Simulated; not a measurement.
# GeSb2Te4: optical response

The task, for GeSb2Te4: relax to small forces and stress, compute the optical spectrum, estimate band transport and compute the clamped-ion elastic constants.

Method: DFT PBEsol, scalar-relativistic, plane waves, PAW.

1 further run of the same task is left out (set aside as unsound or not needed).

## Step 1: The structure to begin with

It takes space group R3m (No. 160, trigonal). The conventional cell has a = 4.234 Å, b = 4.234 Å, c = 40.413 Å, α = 90.00°, β = 90.00°, γ = 120.00°. Ge (site symmetry 3m) is surrounded by 6 Te at 2.82 to 3.16 Å. Sb (site symmetry 3m) is surrounded by 6 Te at 2.98 to 3.18 Å. Sb (site symmetry 3m) is surrounded by 6 Te at 3.01 to 3.12 Å. Te (site symmetry 3m) is surrounded by 3 Ge at 2.82 Å. Te (site symmetry 3m) is surrounded by 3 Sb at 2.98 Å. Te (site symmetry 3m) has 6 Sb at 3.12 to 3.18 Å in its first shell of neighbours. Te (site symmetry 3m) is surrounded by 3 Sb at 3.01 Å and 3 Ge at 3.16 Å.

Structure file:

```
Ge Sb Te
1.0
     2.11706    1.22228   13.47108
    -2.11706    1.22228   13.47108
     0.00000   -2.44457   13.47108
Ge Sb Te
1 2 4
Direct
  0.57048 0.57048 0.57048
  0.42827 0.42827 0.42827
  0.99696 0.99696 0.99696
  0.86880 0.86880 0.86880
  0.13721 0.13721 0.13721
  0.71141 0.71141 0.71141
  0.28687 0.28687 0.28687
```

It goes back to an entry of the Materials Project, which need not be the stable form.

It is the result of an earlier relaxation at this level (volume 29.88 Å³/atom; gap on the mesh: 0.18 eV).

## Step 2: A stricter relaxation

Response runs need a geometry at rest under their own mesh and occupations; hence this stricter relaxation.

input.yaml

```yaml
crystal:
  lattice:
    - [2.1170558391, 1.2222827586, 13.4710789223]
    - [-2.1170558391, 1.2222827586, 13.4710789223]
    - [0.0, -2.4445655172, 13.4710789223]
  atoms:
    - { symbol: Ge, position: [0.5704842063, 0.5704842063, 0.5704842063] }
    - { symbol: Sb, position: [0.4282701778, 0.4282701778, 0.4282701778] }
    - { symbol: Sb, position: [0.9969609798, 0.9969609798, 0.9969609798] }
    - { symbol: Te, position: [0.8687981026, 0.8687981026, 0.8687981026] }
    - { symbol: Te, position: [0.1372050515, 0.1372050515, 0.1372050515] }
    - { symbol: Te, position: [0.7114083695, 0.7114083695, 0.7114083695] }
    - { symbol: Te, position: [0.2868721126, 0.2868721126, 0.2868721126] }
basis:
  ecutwfc: 420
kpoints:
  mp_grid: { grid: [12, 12, 12] }
hamiltonian:
  xc: pbesol
scf:
  occupations: { method: gaussian, width: 0.02 }
output:
  forces: true
  stress: true
  eigenvalues: true
relax:
  adjacent_minimum: "off"
  f_tol: 0.001
  max_steps: 60
  cell: { stress_tol: 0.01 }
```

The run is started by

```
$ dft run input.yaml --threads 4 --pin off --max-ram 12288MiB --backend cpu --events-out ev --progress --plain --runs-dir out
```

Log:

```text
Warning: RAYON_NUM_THREADS=4 ignored (pool sized by the plan → 4); use --threads N
basis.fft_grid_basis auto: the FFT boxes are laid along the combinations [[1, 0, -1], [0, 1, -1], [0, 0, 1]] of the cell's own vectors, 4.234, 4.234 and 13.691 Å long. The dense box has 30×30×96 points. Along the cell's own vectors, as sized, it would have 96×96×96, 10.24 times as many. Of the 6 symmetry operations that the crystal satisfies within crystal.symmetry.tolerance (time reversal apart; of a slab, those that keep its plane) the dense box along the cell's own vectors carries 6, and the one as laid loses 4 of those. basis.fft_grid_basis: typed keeps the cell's own vectors: state it where this run's energies or levels are differenced outside the engine with another run's, or held beside a run that keeps those vectors.
Engine: dft, x86_64-unknown-linux-gnu
Pseudopotentials: kind: paw
Pseudopotential: Ge, paw, valence charge 14, recommended cutoff 420 eV (normal), Ge.paw
Pseudopotential: Sb, paw, valence charge 15, recommended cutoff 420 eV (normal), Sb.paw
Pseudopotential: Te, paw, valence charge 16, recommended cutoff 420 eV (normal), Te.paw
Functional definition: PBEsol
  exchange = pbesol_x
  correlation = pbesol_c
Crystal: 7 atoms, lattice volume = 209.150 Å³
Basis set: ecut = 420 eV, 4047 PW (Γ), FFT grids on a1−a3, a2−a3, a3, exchange–correlation on 60×60×192 points (8 copies of the dense FFT grid, shifted against one another)
Bands: 65, of which v1, the nominal top of the filled ones, is band 54 counted from 1 (53 counted from 0)
Symmetry: 6 space group operations
Space group: R3m (ITA 160), of the structure as read, at distance tolerance 5.9e-5 Å
k-points: 189 of 1728 (time reversal used)
Non-local potential: Ge, projectors of the file, l = 0: 2, l = 1: 2, l = 2: 3, l = 3: 1
Non-local potential: Sb, projectors of the file, l = 0: 2, l = 1: 2, l = 2: 2, l = 3: 2
Non-local potential: Te, projectors of the file, l = 0: 2, l = 1: 2, l = 2: 2, l = 3: 2
PAW form: soft (Blöchl's): semilocal exchange-correlation on the pseudo side does not see the compensation charge
PAW frozen core: Ge, regenerated for the run's functional, and the local potential with it (the file was generated under x = pbe(κ = 0.804, μ = 0.2195149727645171), c = pbe(β = 0.06672455060314922))
PAW frozen core: Sb, regenerated for the run's functional, and the local potential with it (the file was generated under x = pbe(κ = 0.804, μ = 0.2195149727645171), c = pbe(β = 0.06672455060314922))
PAW frozen core: Te, regenerated for the run's functional, and the local potential with it (the file was generated under x = pbe(κ = 0.804, μ = 0.2195149727645171), c = pbe(β = 0.06672455060314922))
PAW one-centre angular grid: Ge, 590 points (default); XC on 64 Gauss nodes
PAW one-centre angular grid: Sb, 590 points (default); XC on 64 Gauss nodes
PAW one-centre angular grid: Te, 590 points (default); XC on 64 Gauss nodes
Initial density: superposition of atomic densities (neutral atoms: chi_scale 0, normalization atom), corrected by the library's trained network
Initial wavefunctions: pseudopotential atomic-orbital guess
Functional: x = pbesol(κ = 0.804, μ = 0.12345679012345678), c = pbesol(β = 0.046)
SCF iter   1: F=—  HF=-44676.462379 eV  |F-HF|=—  |Δ(HF+E_count)|=         —  Δρ=2.47e-3  dr2=2.27e-2  ethr=1.77e-3  ⟨swp⟩=6.7  Hψ=47323  notcnv=0  defer=21
preconditioner: auto → Resta (q_TF=auto, 2.444 Å⁻¹)  ε∞=4.6  [insulator: Δε(μ)=0.199 eV  Ē_g=8.381 eV  σ=0.020 eV  W_gap=1.00  n_scr=58 (ndim 8)  ℏωp=15.8 eV  f_vac=0.009  D(μ)=0.00/eV (n_scr^D=0)  ε∞_Penn≈4.6]
SCF iter   2: F=—  HF=-44676.452945 eV  |F-HF|=—  |Δ(HF+E_count)|=   9.43e-3  Δρ=1.32e-3  dr2=5.18e-3  ethr=2.10e-5  ⟨swp⟩=2.5  Hψ=19128  notcnv=0  defer=710
SCF iter   3: F=—  HF=-44676.451969 eV  |F-HF|=—  |Δ(HF+E_count)|=   9.75e-4  Δρ=3.38e-4  dr2=5.59e-4  ethr=4.79e-6  ⟨swp⟩=2.0  Hψ=19366  notcnv=0  defer=710
SCF iter   4: F=—  HF=-44676.451911 eV  |F-HF|=—  |Δ(HF+E_count)|=   5.81e-5  Δρ=1.38e-4  dr2=6.75e-5  ethr=5.18e-7  ⟨swp⟩=2.2  Hψ=13977  notcnv=0  defer=710
SCF iter   5: F=—  HF=-44676.451846 eV  |F-HF|=—  |Δ(HF+E_count)|=   6.50e-5  Δρ=2.92e-5  dr2=3.85e-6  ethr=6.25e-8  ⟨swp⟩=2.1  Hψ=15042  notcnv=0  defer=710
SCF iter   6: F=—  HF=-44676.451846 eV  |F-HF|=—  |Δ(HF+E_count)|=   1.42e-7  Δρ=1.56e-5  dr2=7.43e-7  ethr=3.57e-9  ⟨swp⟩=2.0  Hψ=18001  notcnv=0  defer=710
SCF iter   7: F=-44676.451846 eV  HF=-44676.451846 eV  |F-HF|=2.46e-8  |Δ(HF+E_count)|=   7.88e-8  Δρ=5.15e-6  dr2=7.14e-8  ethr=9.26e-11  ⟨swp⟩=9.4  Hψ=60460  notcnv=0
SCF 1 converged in 7 iterations: F = -44676.451846 eV  dr2 = 7.14e-8
relax step   1: F+E_penalty+E_count = -44676.45184639 eV  Δ(F+E_penalty+E_count) = +0.000e0 eV  max|allowed force component| = 3.584e-3 eV/Å  Δτ_max = 0.0000 Å  P = -0.002 GPa  Ω = 209.150 Å³  (7 SCF iters, dr2 threshold 1.00e-7 eV, accepted)
Crystal: 7 atoms, lattice volume = 209.152 Å³
Initial density: handed on by an earlier stage of this run
Initial wavefunctions: those handed on with the density
iter 1 solved again at ethr=5.64e-9 eV; its pass at ethr=3.10e-3 eV (dr2=6.09e-6 eV) is discarded
SCF iter   1: F=—  HF=-44676.451848 eV  |F-HF|=—  |Δ(HF+E_count)|=         —  Δρ=2.11e-5  dr2=6.08e-6  ethr=5.64e-9  ⟨swp⟩=2.4  Hψ=47405  notcnv=0
preconditioner: auto → Resta (q_TF=auto, 2.444 Å⁻¹)  ε∞=4.6  [insulator: Δε(μ)=0.183 eV  Ē_g=8.386 eV  σ=0.020 eV  W_gap=1.00  n_scr=58 (ndim 8)  ℏωp=15.8 eV  f_vac=0.006  D(μ)=0.00/eV (n_scr^D=0)  ε∞_Penn≈4.6]
SCF iter   2: F=—  HF=-44676.451846 eV  |F-HF|=—  |Δ(HF+E_count)|=   1.22e-6  Δρ=1.08e-5  dr2=5.80e-7  ethr=5.63e-9  ⟨swp⟩=1.0  Hψ=12285  notcnv=0
SCF iter   3: F=—  HF=-44676.451846 eV  |F-HF|=—  |Δ(HF+E_count)|=   7.71e-8  Δρ=4.25e-6  dr2=7.47e-8  ethr=5.37e-10  ⟨swp⟩=2.0  Hψ=13186  notcnv=0
SCF iter   4: F=—  HF=-44676.451846 eV  |F-HF|=—  |Δ(HF+E_count)|=   1.59e-9  Δρ=1.39e-6  dr2=4.52e-9  ethr=6.92e-11  ⟨swp⟩=2.0  Hψ=16821  notcnv=0
SCF iter   5: F=—  HF=-44676.451846 eV  |F-HF|=—  |Δ(HF+E_count)|=   1.73e-9  Δρ=5.56e-7  dr2=1.09e-9  ethr=4.19e-12  ⟨swp⟩=2.0  Hψ=18699  notcnv=0
SCF iter   6: F=-44676.451846 eV  HF=-44676.451846 eV  |F-HF|=1.46e-11  |Δ(HF+E_count)|=  3.49e-10  Δρ=1.69e-7  dr2=1.04e-10  ethr=1.00e-12  ⟨swp⟩=4.8  Hψ=41041  notcnv=0
SCF 2 converged in 6 iterations: F = -44676.451846 eV  dr2 = 1.04e-10
relax step   2: F+E_penalty+E_count = -44676.45184631 eV  Δ(F+E_penalty+E_count) = +8.127e-8 eV  max|allowed force component| = 3.545e-3 eV/Å  Δτ_max = 0.0010 Å  P = +0.001 GPa  Ω = 209.152 Å³  energy of the carried Pulay correction = -3.263e-7 eV  (6 SCF iters, dr2 threshold 8.03e-10 eV, accepted)
iter 1 solved again at ethr=1.47e-9 eV; its pass at ethr=3.10e-3 eV (dr2=1.59e-6 eV) is discarded
SCF iter   1: F=—  HF=-44676.451849 eV  |F-HF|=—  |Δ(HF+E_count)|=         —  Δρ=9.76e-6  dr2=1.57e-6  ethr=1.47e-9  ⟨swp⟩=2.0  Hψ=45750  notcnv=0
SCF iter   2: F=—  HF=-44676.451848 eV  |F-HF|=—  |Δ(HF+E_count)|=   8.92e-7  Δρ=5.01e-6  dr2=1.69e-7  ethr=1.45e-9  ⟨swp⟩=1.0  Hψ=12285  notcnv=0
SCF iter   3: F=—  HF=-44676.451848 eV  |F-HF|=—  |Δ(HF+E_count)|=   3.24e-8  Δρ=1.87e-6  dr2=2.20e-8  ethr=1.57e-10  ⟨swp⟩=2.0  Hψ=13288  notcnv=0
SCF iter   4: F=—  HF=-44676.451848 eV  |F-HF|=—  |Δ(HF+E_count)|=   3.36e-9  Δρ=6.01e-7  dr2=1.09e-9  ethr=2.03e-11  ⟨swp⟩=2.0  Hψ=16810  notcnv=0
iter 5 did not close the SCF: its close was put off for the readings that it lacked (scf_convergence_deferred on its scf_iter line)
SCF iter   5: F=-44676.451848 eV  HF=-44676.451848 eV  |F-HF|=7.28e-11  |Δ(HF+E_count)|=  1.02e-10  Δρ=2.20e-7  dr2=1.21e-10  ethr=1.01e-12  ⟨swp⟩=2.0  Hψ=18711  notcnv=0
SCF iter   6: F=-44676.451848 eV  HF=-44676.451848 eV  |F-HF|=0.00e0  |Δ(HF+E_count)|=    0.00e0  Δρ=7.55e-8  dr2=1.71e-11  ethr=1.00e-12  ⟨swp⟩=3.2  Hψ=39540  notcnv=0
SCF 3 converged in 6 iterations: F = -44676.451848 eV  dr2 = 1.71e-11
relax step   3: F+E_penalty+E_count = -44676.45184818 eV  Δ(F+E_penalty+E_count) = -1.866e-6 eV  max|allowed force component| = 2.559e-4 eV/Å  Δτ_max = 0.0003 Å  P = -0.000 GPa  Ω = 209.152 Å³  energy of the carried Pulay correction = -4.734e-7 eV  (6 SCF iters, dr2 threshold 7.86e-10 eV, accepted)
Initial wavefunctions: pseudopotential atomic-orbital guess (no wavefunctions were taken with the density)
iter 1 solved again at ethr=4.56e-7 eV; its pass at ethr=3.10e-3 eV (dr2=4.92e-4 eV) is discarded
SCF iter   1: F=—  HF=-44676.451912 eV  |F-HF|=—  |Δ(HF+E_count)|=         —  Δρ=3.03e-6  dr2=8.78e-9  ethr=4.56e-7  ⟨swp⟩=3.3  Hψ=78203  notcnv=0
eigensolver tolerance schedule: the retry pair's looser diagonalisation over-reported the residual by 56036.50 of it (diagonalisation noise at an unbounded share of the residual, at the tolerance the schedule requests for it); recorded, not acted on — ethr = c·dr2/N_el stays at c = 1.0e-1
SCF iter   2: F=—  HF=-44676.451848 eV  |F-HF|=—  |Δ(HF+E_count)|=   6.47e-5  Δρ=1.89e-6  dr2=3.51e-9  ethr=8.13e-12  ⟨swp⟩=4.0  Hψ=35730  notcnv=0
SCF iter   3: F=—  HF=-44676.451848 eV  |F-HF|=—  |Δ(HF+E_count)|=   2.74e-9  Δρ=1.10e-6  dr2=1.16e-9  ethr=3.25e-12  ⟨swp⟩=2.0  Hψ=16443  notcnv=0
SCF iter   4: F=—  HF=-44676.451848 eV  |F-HF|=—  |Δ(HF+E_count)|=  7.86e-10  Δρ=6.98e-7  dr2=4.51e-10  ethr=1.08e-12  ⟨swp⟩=2.0  Hψ=15210  notcnv=0
SCF iter   5: F=—  HF=-44676.451848 eV  |F-HF|=—  |Δ(HF+E_count)|=  1.60e-10  Δρ=4.96e-7  dr2=2.34e-10  ethr=1.00e-12  ⟨swp⟩=1.0  Hψ=12285  notcnv=0
SCF iter   6: F=—  HF=-44676.451848 eV  |F-HF|=—  |Δ(HF+E_count)|=  7.28e-11  Δρ=3.64e-7  dr2=1.27e-10  ethr=1.00e-12  ⟨swp⟩=1.0  Hψ=12285  notcnv=0
SCF iter   7: F=—  HF=-44676.451848 eV  |F-HF|=—  |Δ(HF+E_count)|=  7.28e-11  Δρ=2.35e-7  dr2=5.35e-11  ethr=1.00e-12  ⟨swp⟩=1.0  Hψ=12285  notcnv=0
SCF iter   8: F=—  HF=-44676.451848 eV  |F-HF|=—  |Δ(HF+E_count)|=  1.46e-11  Δρ=1.44e-7  dr2=1.98e-11  ethr=1.00e-12  ⟨swp⟩=1.0  Hψ=12285  notcnv=0
SCF iter   9: F=—  HF=-44676.451848 eV  |F-HF|=—  |Δ(HF+E_count)|=  7.28e-12  Δρ=6.95e-8  dr2=4.62e-12  ethr=1.00e-12  ⟨swp⟩=1.0  Hψ=12285  notcnv=0
iter 10 did not close the SCF: its close was put off for the readings that it lacked (scf_convergence_deferred on its scf_iter line)
SCF iter  10: F=-44676.451848 eV  HF=-44676.451848 eV  |F-HF|=1.46e-11  |Δ(HF+E_count)|=  7.28e-12  Δρ=1.38e-9  dr2=6.63e-15  ethr=1.00e-12  ⟨swp⟩=1.0  Hψ=12285  notcnv=0
iter 11 did not close the SCF: its close was put off for the readings that it lacked (scf_convergence_deferred on its scf_iter line)
SCF iter  11: F=-44676.451848 eV  HF=-44676.451848 eV  |F-HF|=0.00e0  |Δ(HF+E_count)|=  7.28e-12  Δρ=1.38e-9  dr2=3.63e-15  ethr=1.00e-12  ⟨swp⟩=1.0  Hψ=12285  notcnv=0
iter 12 did not close the SCF: its close was put off for the readings that it lacked (scf_convergence_deferred on its scf_iter line)
SCF iter  12: F=-44676.451848 eV  HF=-44676.451848 eV  |F-HF|=0.00e0  |Δ(HF+E_count)|=  7.28e-12  Δρ=3.26e-10  dr2=3.42e-16  ethr=1.00e-12  ⟨swp⟩=1.0  Hψ=12285  notcnv=0
iter 13 did not close the SCF: its close was put off for the readings that it lacked (scf_convergence_deferred on its scf_iter line)
SCF iter  13: F=-44676.451848 eV  HF=-44676.451848 eV  |F-HF|=0.00e0  |Δ(HF+E_count)|=    0.00e0  Δρ=1.81e-10  dr2=4.48e-17  ethr=1.00e-12  ⟨swp⟩=1.0  Hψ=12285  notcnv=0
SCF iter  14: F=-44676.451848 eV  HF=-44676.451848 eV  |F-HF|=1.46e-11  |Δ(HF+E_count)|=    0.00e0  Δρ=6.23e-11  dr2=7.21e-18  ethr=1.00e-12  ⟨swp⟩=2.0  Hψ=27546  notcnv=0
SCF 4 converged in 14 iterations: F = -44676.451848 eV  dr2 = 7.21e-18
relax step   4: F+E_penalty+E_count = -44676.45184771 eV  Δ(F+E_penalty+E_count) = +4.726e-7 eV  max|allowed force component| = 2.561e-4 eV/Å  Δτ_max = 0.0000 Å  P = -0.000 GPa  Ω = 209.152 Å³  stress off target by 6.28e-4 GPa  SCF on the basis re-selected at this cell (its energy is not comparable with the rows above)  (14 SCF iters)
basis re-selected at this cell: Δ(F+E_penalty+E_count) = +4.726e-7 eV, ΔP = +0.000 GPa vs the last step (what re-selecting the basis moved, of the pressure what is left beyond the Pulay correction that the steps carried, after the strain that the cell walked since its last selection, with what the two solves' SCF thresholds leave and, on support functions, any second-order correction that the steps lacked; it is no measure of the basis error at this ecutwfc). This SCF's stress stands 6.28e-4 GPa from its target on what of the cell is left free (relax.cell.stress_tol is 1.00e-2 GPa) and its largest allowed force component is 2.56e-4 eV/Å (relax.f_tol is 1.00e-3 eV/Å): within both
SCF converged after 14 iterations
Free energy (F): -44676.451848 eV
Harris-Foulkes:  -44676.451848 eV  (|F-HF|=1.46e-11)
Internal energy: -44676.451848 eV  (E = F + TS)
E sigma→0 (E₀):  -44676.451848 eV
Fermi energy:    9.800392 eV
--- Per-component energies (eV) ---
  E_band       = -1489.852149
  E_kinetic    = 1247.400321
  E_local      = -10424.724526  (includes V_loc(G=0)·N_el)
  E_nonlocal   = -89.161627
  E_hartree    = 5630.192352
  E_xc         = -844.085722
  E_vxc        = -675.146977  (∫ρ·V_xc dr)
  E_paw        = -29309.723445  (= ΣΔE_a)
  E_vpaw       = -2808.603569  (= ΣTr[D̂ρ^β])
  E_aug_tail   = -0.000474  (compensation charges beyond the density's cutoff)
  E_ewald      = -10889.429639
  E_core_change = 3.080911  (= ΣΔE_core)
  E_smearing   = -0.000000  (= −TS)
  E_closure    = -0.000000  (closes the sum)
  Σ components = -44676.451848   (vs F -44676.451848, Δ=0.00e0)
--- Forces (eV/Å), atoms counted from 1 ---
  atom   1  Ge     0.00000000    -0.00000000     0.00022334
  atom   2  Sb    -0.00000000    -0.00000000    -0.00010247
  atom   3  Sb     0.00000000    -0.00000000    -0.00003373
  atom   4  Te     0.00000000     0.00000000     0.00007956
  atom   5  Te     0.00000000    -0.00000000    -0.00008441
  atom   6  Te     0.00000000    -0.00000000     0.00017387
  atom   7  Te     0.00000000     0.00000000    -0.00025615
  max |Σ_I F_I| component: 3.00e-9 eV/Å
--- Stress (GPa, compression-positive) ---
       -0.000486       0.000000      -0.000000
        0.000000      -0.000486       0.000000
       -0.000000       0.000000       0.000628
  P = ⅓ Tr σ = -0.0001 GPa (-0.001 kbar)
--- Band table (eV; the first three rows and the last of 189) ---
  k-point 0: bands = ["-27.4936", "-27.4936", "-27.4932", "-27.4893", "-27.4893", "-27.4507", "-27.4507", "-27.4492", "-27.4459", "-27.4459", "-27.3018", "-27.2933", "-27.2933", "-27.2611", "-27.2611", "-27.1293", "-27.1293", "-27.1104", "-27.1104", "-27.1036", "-19.9219", "-19.9219", "-19.9216", "-19.9183", "-19.9183", "-19.9008", "-19.9008", "-19.8984", "-19.8962", "-19.8962", "-15.0623", "-15.0623", "-15.0522", "-15.0522", "-15.0500", "-3.8264", "-3.2633", "-2.8759", "-1.8470", "0.3926", "2.3034", "3.2411", "7.0733", "7.5127", "7.5127", "7.5702", "7.6722", "7.6722", "8.1611", "8.1611", "8.2371", "8.2371", "8.7315", "9.5414", "10.0751", "10.0751", "10.3003", "10.7917", "10.7917", "11.0563", "11.8989", "12.0890", "12.0890", "13.8173", "14.8606"]
  k-point 1: bands = ["-27.4937", "-27.4936", "-27.4931", "-27.4893", "-27.4892", "-27.4508", "-27.4507", "-27.4491", "-27.4459", "-27.4458", "-27.3017", "-27.2933", "-27.2933", "-27.2610", "-27.2609", "-27.1292", "-27.1291", "-27.1104", "-27.1104", "-27.1035", "-19.9221", "-19.9217", "-19.9214", "-19.9184", "-19.9182", "-19.9010", "-19.9005", "-19.8982", "-19.8963", "-19.8961", "-15.0624", "-15.0621", "-15.0523", "-15.0522", "-15.0499", "-3.7610", "-3.2054", "-2.8153", "-1.8106", "0.4206", "2.2183", "3.1616", "6.6687", "6.8540", "7.0854", "7.2540", "7.5706", "7.6694", "7.9401", "7.9727", "8.4608", "8.4691", "8.9114", "9.6295", "10.0087", "10.0446", "10.3735", "11.0934", "11.1061", "11.5364", "11.8796", "12.1224", "12.2873", "13.8231", "14.3132"]
  k-point 2: bands = ["-27.4937", "-27.4936", "-27.4930", "-27.4893", "-27.4889", "-27.4509", "-27.4507", "-27.4489", "-27.4459", "-27.4455", "-27.3015", "-27.2935", "-27.2933", "-27.2610", "-27.2606", "-27.1292", "-27.1288", "-27.1106", "-27.1104", "-27.1033", "-19.9229", "-19.9212", "-19.9208", "-19.9186", "-19.9178", "-19.9016", "-19.8999", "-19.8977", "-19.8965", "-19.8959", "-15.0630", "-15.0617", "-15.0525", "-15.0521", "-15.0496", "-3.5672", "-3.0340", "-2.6400", "-1.7087", "0.4807", "1.9586", "2.8927", "5.7509", "6.2633", "6.5176", "6.8214", "6.8459", "7.1485", "7.8671", "7.9146", "8.1048", "8.4049", "9.1047", "9.4072", "10.2594", "10.3960", "10.5848", "11.5095", "11.5567", "11.8617", "12.3137", "12.3804", "13.0044", "13.4166", "14.3369"]
  k-point 188: bands = ["-27.4936", "-27.4936", "-27.4932", "-27.4893", "-27.4893", "-27.4507", "-27.4507", "-27.4492", "-27.4459", "-27.4459", "-27.3018", "-27.2933", "-27.2933", "-27.2611", "-27.2611", "-27.1293", "-27.1293", "-27.1104", "-27.1104", "-27.1036", "-19.9219", "-19.9219", "-19.9216", "-19.9183", "-19.9183", "-19.9008", "-19.9008", "-19.8984", "-19.8962", "-19.8962", "-15.0623", "-15.0623", "-15.0522", "-15.0522", "-15.0500", "-3.7640", "-3.4829", "-2.4357", "-2.2143", "0.7462", "1.7166", "3.6705", "6.6310", "7.5123", "7.5123", "7.6903", "7.6903", "8.0252", "8.0252", "8.0886", "8.3898", "8.3898", "8.5059", "9.6377", "9.8909", "9.8909", "10.1906", "11.1206", "11.1284", "11.1284", "11.8567", "11.8567", "11.9145", "13.9017", "14.7973"]
--- Relaxed structure (3 steps of the walk, 3 accepted, 1 SCFs on fresh bases) ---
  F+E_penalty+E_count = -44676.45184771 eV   max|allowed force component| = 2.561e-4 eV/Å   (the final SCF, on the basis selected at the relaxed cell)
  cell:  # Å, volume = 209.1524 Å³
    - [2.117157817755369, 1.2223416359979824, 13.469941445944224]
    - [-2.117157817755369, 1.2223416359979824, 13.469941445944224]
    - [-1.6824889945453304e-33, -2.444683271995965, 13.469941445944224]
  atoms:
    - { symbol: Ge, position: [0.570487985674702, 0.570487985674702, 0.570487985674702] }
    - { symbol: Sb, position: [0.42826221562871947, 0.42826221562871947, 0.42826221562871947] }
    - { symbol: Sb, position: [0.9969646255430837, 0.9969646255430837, 0.9969646255430837] }
    - { symbol: Te, position: [0.8688152479741342, 0.8688152479741342, 0.8688152479741342] }
    - { symbol: Te, position: [0.13719586460735333, 0.13719586460735333, 0.13719586460735333] }
    - { symbol: Te, position: [0.7114048234295132, 0.7114048234295132, 0.7114048234295132] }
    - { symbol: Te, position: [0.286868237242494, 0.286868237242494, 0.286868237242494] }
```

Run time: 2.6 min. Hardware: 4 threads of Intel Xeon 6975P-C (Granite Rapids), shared host; peak memory 2 GiB.

The steps of the relaxation:

| step | E - E(step 1) (eV/cell) | largest force component (eV/Å) | pressure (GPa) | volume (Å³) |
| --- | --- | --- | --- | --- |
| 1 | 0.0000 | 0.0036 | 0.00 | 209.15 |
| 2 | 0.0000 | 0.0035 | 0.00 | 209.15 |
| 3 | 0.0000 | 0.0003 | 0.00 | 209.15 |
| 4 | 0.0000 | 0.0003 | 0.00 | 209.15 |

Step 1 is the start. Step 4 repeats the geometry before it on a plane-wave basis chosen anew for that cell, so its energy need not be comparable with the rows above.

Lengths and angles in the start's conventional setting:

|  | before | after | change |
| --- | --- | --- | --- |
| a (Å) | 4.234 | 4.234 | 0.0 % |
| b (Å) | 4.234 | 4.234 | 0.0 % |
| c (Å) | 40.413 | 40.410 | 0.0 % |
| volume (Å³/atom) | 29.88 | 29.88 | 0.0 % |
| shortest distance (Å) | 2.825 | 2.824 | 0.0 % |
| space group (0.01 Å) | R3m | R3m | same |

Forces and stress were held to the start's 6 operations: a distortion of lower symmetry was not tested.

[end of part 1 of 2]
